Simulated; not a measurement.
# WNH2+ (septet): HSE06, B2PLYP, RPA-PBE over vertical gaps between states and displaced geometries, def2-SVP

Aim: run WNH2+ (septet) with these functionals over vertical gaps between states and displaced geometries, and hold them against the top wave-function level at the same points.

The runs use an electronic-structure code, Gaussian basis; def2-SVP, all electrons in the functionals, frozen cores in the correlation of double hybrids and RPA.

To be run: HSE06, B2PLYP, RPA-PBE, at charge 1, septet; charge 1, quintet; charge 1, nonet; displaced geometry v1; displaced geometry v2 (not every functional at every point).

23 further runs of the same task are left out: 10 for a known fault of the program, 6 that didn't finish, 7 set aside as unsound or not needed.

### 1 What is computed

The geometry is a PBE0/def2-TZVP stationary point (not a proven minimum). No spin-orbit coupling is included. Elements past krypton take def2 core potentials.

4 atoms, charge 1, spin multiplicity 7.

Atoms are counted from 1 here; the program's logs count them from 0.

Bond lengths: W1–N2 2.193 Å, N2–H3 1.023 Å, N2–H4 1.023 Å. Angles: W1–N2–H3 124.9°, W1–N2–H4 124.9°, H3–N2–H4 110.2°.

No dispersion term is added. HSE06 is the plane-wave form.

The geometry shown and the zero of energy belong to the point charge 1, septet. The yardstick, UCCSD(T), and other wave-function levels (R restricted, U unrestricted, valence and pair active spaces) come from earlier runs.

### 2 HSE06, charge 1, septet

in.yaml reads:

```yaml
crystal:
  periodic: [false, false, false]
  atoms:
    - {symbol: W, position_ang: [0.000000, 0.000000, 0.181746]}
    - {symbol: N, position_ang: [0.000000, 0.000000, -2.011657]}
    - {symbol: H, position_ang: [0.000000, 0.839054, -2.597158]}
    - {symbol: H, position_ang: [0.000000, -0.839054, -2.597158]}
basis:
  gaussian: {orbitals: def2-SVP}
total_charge: 1
magnetization: {spin_polarized: true, initial_magnetization: 6}
hamiltonian: {xc: {name: HSE06}}
```

Launch:

```sh
$ dft run in.yaml --threads 1 --pin off --events-out ev --progress --plain --max-ram 2393MiB
```

The program printed:

```text
Functional definition: HSE06
  name "HSE06"
  cite "Heyd, Scuseria & Ernzerhof, J. Chem. Phys. 118, 8207 (2003) doi:10.1063/1.1564060"
  cite "Krukau, Vydrov, Izmaylov & Scuseria, J. Chem. Phys. 125, 224106 (2006) doi:10.1063/1.2404663"
  cite "Heyd & Scuseria, J. Chem. Phys. 120, 7274 (2004) doi:10.1063/1.1668634"
  cite "Ernzerhof & Perdew, J. Chem. Phys. 109, 3313 (1998) doi:10.1063/1.476928"
  cite "Perdew, Burke & Ernzerhof, Phys. Rev. Lett. 77, 3865 (1996) doi:10.1103/PhysRevLett.77.3865"
  parent pbe
  parameter a = 0.25
  parameter omega = 0.11/bohr
  # The whole range is PBE's own exchange, as in plane waves. The composition of these papers is wPBEh.
  exchange = pbe_x - a*pbe_x_sr(omega) + a*exact_x_sr(omega)
  correlation = pbe_c
567 factors; integrals over basis functions are off by at most 8.6e-4 eV
56 factors; integrals over basis functions are off by at most 1.7e-5 eV
mean field evaluation 1: about -3326.5556 eV, gradient 3.8e1 eV
mean field evaluation 2: about -3323.6483 eV, gradient 4.5e1 eV
mean field evaluation 4: about -3333.0464 eV, gradient 1.6e0 eV
mean field evaluation 8: about -3333.1537 eV, gradient 1.1e-1 eV
mean field evaluation 16: about -3333.1539 eV, gradient 4.5e-5 eV
mean field -3333.15392132 eV, -122.4911473156 hartree, gradient 4.5e-5 eV, S^2 12.004729; 0 other end points of the search recorded, 0 dependent functions left out
reference -3333.15396598 eV, -122.4911489570 hartree; 14, 8 occupied and 42, 48 virtual orbitals, 567 factors
Total energy: -3333.15396598 eV, -122.4911489570 hartree
```

It took 3 s on 1 thread of Arm Neoverse V1, shared host.

From the report: ⟨S²⟩ of the determinant 12.005 (pure septet: 12.00).

### 3 HSE06, displaced geometry v1

in.yaml reads:

```yaml
crystal:
  periodic: [false, false, false]
  atoms:
    - {symbol: W, position_ang: [0.000101, 0.001013, 0.182920]}
    - {symbol: N, position_ang: [-0.000732, -0.015130, -2.021636]}
    - {symbol: H, position_ang: [0.047232, 0.883234, -2.649750]}
    - {symbol: H, position_ang: [-0.055545, -0.857688, -2.619948]}
basis:
  gaussian: {orbitals: def2-SVP}
total_charge: 1
magnetization: {spin_polarized: true, initial_magnetization: 6}
hamiltonian: {xc: {name: HSE06}}
```

Launched as before.

The program printed, cut to the lines that bear on the results:

```text
Functional definition: HSE06
  name "HSE06"
  cite "Heyd, Scuseria & Ernzerhof, J. Chem. Phys. 118, 8207 (2003) doi:10.1063/1.1564060"
  cite "Krukau, Vydrov, Izmaylov & Scuseria, J. Chem. Phys. 125, 224106 (2006) doi:10.1063/1.2404663"
  cite "Heyd & Scuseria, J. Chem. Phys. 120, 7274 (2004) doi:10.1063/1.1668634"
  cite "Ernzerhof & Perdew, J. Chem. Phys. 109, 3313 (1998) doi:10.1063/1.476928"
  cite "Perdew, Burke & Ernzerhof, Phys. Rev. Lett. 77, 3865 (1996) doi:10.1103/PhysRevLett.77.3865"
  parent pbe
[...]
  # The whole range is PBE's own exchange, as in plane waves. The composition of these papers is wPBEh.
[...]
564 factors; integrals over basis functions are off by at most 1.2e-3 eV
56 factors; integrals over basis functions are off by at most 1.7e-5 eV
[...]
mean field -3333.07693901 eV, -122.4883182680 hartree, gradient 3.9e-5 eV, S^2 12.005052; 0 other end points of the search recorded, 0 dependent functions left out
reference -3333.07698330 eV, -122.4883198955 hartree; 14, 8 occupied and 42, 48 virtual orbitals, 564 factors
Total energy: -3333.07698330 eV, -122.4883198955 hartree
```

It took 3 s on 1 thread of Arm Neoverse V1, shared host.

From the report: ⟨S²⟩ of the determinant 12.005 (pure septet: 12.00).

From charge 1, septet: +0.077 eV.

### 4 HSE06, displaced geometry v2

in.yaml reads:

```yaml
crystal:
  periodic: [false, false, false]
  atoms:
    - {symbol: W, position_ang: [0.012026, -0.000066, 0.180807]}
    - {symbol: N, position_ang: [-0.152848, 0.008308, -2.001002]}
    - {symbol: H, position_ang: [-0.076228, 0.814938, -2.594683]}
    - {symbol: H, position_ang: [0.006881, -0.918439, -2.576469]}
basis:
  gaussian: {orbitals: def2-SVP}
total_charge: 1
magnetization: {spin_polarized: true, initial_magnetization: 6}
hamiltonian: {xc: {name: HSE06}}
```

Same command.

The program printed, cut to the lines that bear on the results:

```text
Functional definition: HSE06
  name "HSE06"
  cite "Heyd, Scuseria & Ernzerhof, J. Chem. Phys. 118, 8207 (2003) doi:10.1063/1.1564060"
  cite "Krukau, Vydrov, Izmaylov & Scuseria, J. Chem. Phys. 125, 224106 (2006) doi:10.1063/1.2404663"
  cite "Heyd & Scuseria, J. Chem. Phys. 120, 7274 (2004) doi:10.1063/1.1668634"
  cite "Ernzerhof & Perdew, J. Chem. Phys. 109, 3313 (1998) doi:10.1063/1.476928"
  cite "Perdew, Burke & Ernzerhof, Phys. Rev. Lett. 77, 3865 (1996) doi:10.1103/PhysRevLett.77.3865"
  parent pbe
[...]
  # The whole range is PBE's own exchange, as in plane waves. The composition of these papers is wPBEh.
[...]
565 factors; integrals over basis functions are off by at most 1.1e-3 eV
56 factors; integrals over basis functions are off by at most 1.5e-5 eV
[...]
mean field -3333.01380202 eV, -122.4859980262 hartree, gradient 4.4e-5 eV, S^2 12.004939; 0 other end points of the search recorded, 0 dependent functions left out
reference -3333.01384664 eV, -122.4859996660 hartree; 14, 8 occupied and 42, 48 virtual orbitals, 565 factors
Total energy: -3333.01384664 eV, -122.4859996660 hartree
```

It took 3 s on 1 thread of Arm Neoverse V1, shared host.

From the report: ⟨S²⟩ of the determinant 12.005 (pure septet: 12.00).

From charge 1, septet: +0.140 eV.

### 5 B2PLYP, charge 1, septet

in.yaml reads:

```yaml
crystal:
  periodic: [false, false, false]
  atoms:
    - {symbol: W, position_ang: [0.000000, 0.000000, 0.181746]}
    - {symbol: N, position_ang: [0.000000, 0.000000, -2.011657]}
    - {symbol: H, position_ang: [0.000000, 0.839054, -2.597158]}
    - {symbol: H, position_ang: [0.000000, -0.839054, -2.597158]}
basis:
  gaussian: {orbitals: def2-SVP}
total_charge: 1
magnetization: {spin_polarized: true, initial_magnetization: 6}
hamiltonian: {xc: {name: B2PLYP}}
correlation: {electrons: outside_noble_gas}
```

Same command.

The program printed, cut to the lines that bear on the results:

```text
Functional definition: B2PLYP
  name "B2PLYP"
  cite "Grimme, J. Chem. Phys. 124, 034108 (2006) doi:10.1063/1.2148954"
  cite "Becke, Phys. Rev. A 38, 3098 (1988) doi:10.1103/PhysRevA.38.3098"
  cite "Lee, Yang & Parr, Phys. Rev. B 37, 785 (1988) doi:10.1103/PhysRevB.37.785"
[...]
567 factors; integrals over basis functions are off by at most 8.6e-4 eV
[...]
mean field -3326.24989709 eV, -122.2374291049 hartree, gradient 4.1e-6 eV, S^2 12.005284; 2 other end points of the search recorded, 0 dependent functions left out
5 core orbitals not correlated: weight in the atoms' cores, before any rotation towards them, 0.999 or more for the frozen orbitals, at most 0.000 for the correlated occupied ones
reference -3326.25002263 eV, -122.2374337184 hartree; 9, 3 occupied and 42, 48 virtual orbitals, 567 factors
second order -6.27826447 eV of doubles, -0.00000000 eV of singles
Total energy: -3327.94515404 eV, -122.2997286486 hartree
```

It took 3.2 s on 1 thread of Arm Neoverse V1, shared host.

From the report: ⟨S²⟩ of the determinant 12.005 (pure septet: 12.00).

### 6 B2PLYP, charge 1, quintet

Changes to in.yaml since step 5:

```diff
@@ -10,3 +10,3 @@
 total_charge: 1
-magnetization: {spin_polarized: true, initial_magnetization: 6}
+magnetization: {spin_polarized: true, initial_magnetization: 4}
 hamiltonian: {xc: {name: B2PLYP}}
```

Same command.

The program printed, cut to the lines that bear on the results:

```text
Functional definition: B2PLYP
  name "B2PLYP"
  cite "Grimme, J. Chem. Phys. 124, 034108 (2006) doi:10.1063/1.2148954"
  cite "Becke, Phys. Rev. A 38, 3098 (1988) doi:10.1103/PhysRevA.38.3098"
  cite "Lee, Yang & Parr, Phys. Rev. B 37, 785 (1988) doi:10.1103/PhysRevB.37.785"
[...]
567 factors; integrals over basis functions are off by at most 8.6e-4 eV
[...]
mean field -3327.15430852 eV, -122.2706656119 hartree, gradient 1.7e-6 eV, S^2 6.608389; 10 other end points of the search recorded, 0 dependent functions left out
5 core orbitals not correlated: weight in the atoms' cores, before any rotation towards them, 0.999 or more for the frozen orbitals, at most 0.000 for the correlated occupied ones
reference -3327.15443256 eV, -122.2706701702 hartree; 8, 4 occupied and 43, 47 virtual orbitals, 567 factors
second order -7.55044783 eV of doubles, -0.00000000 eV of singles
Total energy: -3329.19305347 eV, -122.3455881070 hartree
```

Run time: 21 s. Hardware: 1 thread of Arm Neoverse V1, shared host.

From the report: ⟨S²⟩ of the determinant 6.608 (pure quintet: 6.00). The determinant is far from a pure spin state, so its energy mixes those of several spin states (harmless only where they are near-degenerate, as at dissociation).

From charge 1, septet: -1.248 eV.

### 7 B2PLYP, charge 1, nonet

Changes to in.yaml since step 6:

```diff
@@ -10,3 +10,3 @@
 total_charge: 1
-magnetization: {spin_polarized: true, initial_magnetization: 4}
+magnetization: {spin_polarized: true, initial_magnetization: 8}
 hamiltonian: {xc: {name: B2PLYP}}
```

Launched as before.

The program printed, cut to the lines that bear on the results:

```text
Functional definition: B2PLYP
  name "B2PLYP"
  cite "Grimme, J. Chem. Phys. 124, 034108 (2006) doi:10.1063/1.2148954"
  cite "Becke, Phys. Rev. A 38, 3098 (1988) doi:10.1103/PhysRevA.38.3098"
  cite "Lee, Yang & Parr, Phys. Rev. B 37, 785 (1988) doi:10.1103/PhysRevB.37.785"
[...]
567 factors; integrals over basis functions are off by at most 8.6e-4 eV
[...]
mean field -3317.28142812 eV, -121.9078439494 hartree, gradient 9.8e-6 eV, S^2 20.005979; 0 other end points of the search recorded, 0 dependent functions left out
5 core orbitals not correlated: weight in the atoms' cores, before any rotation towards them, 0.995 or more for the frozen orbitals, at most 0.002 for the correlated occupied ones
reference -3317.28156558 eV, -121.9078490007 hartree; 10, 2 occupied and 41, 49 virtual orbitals, 567 factors
second order -5.41798200 eV of doubles, -0.00000000 eV of singles
Total energy: -3318.74442072 eV, -121.9616079356 hartree
```

Wall time 2.3 s (1 thread of Arm Neoverse V1, shared host).

From the report: ⟨S²⟩ of the determinant 20.006 (pure nonet: 20.00).

From charge 1, septet: +9.201 eV.

(Part 1 of 2 ends here.)
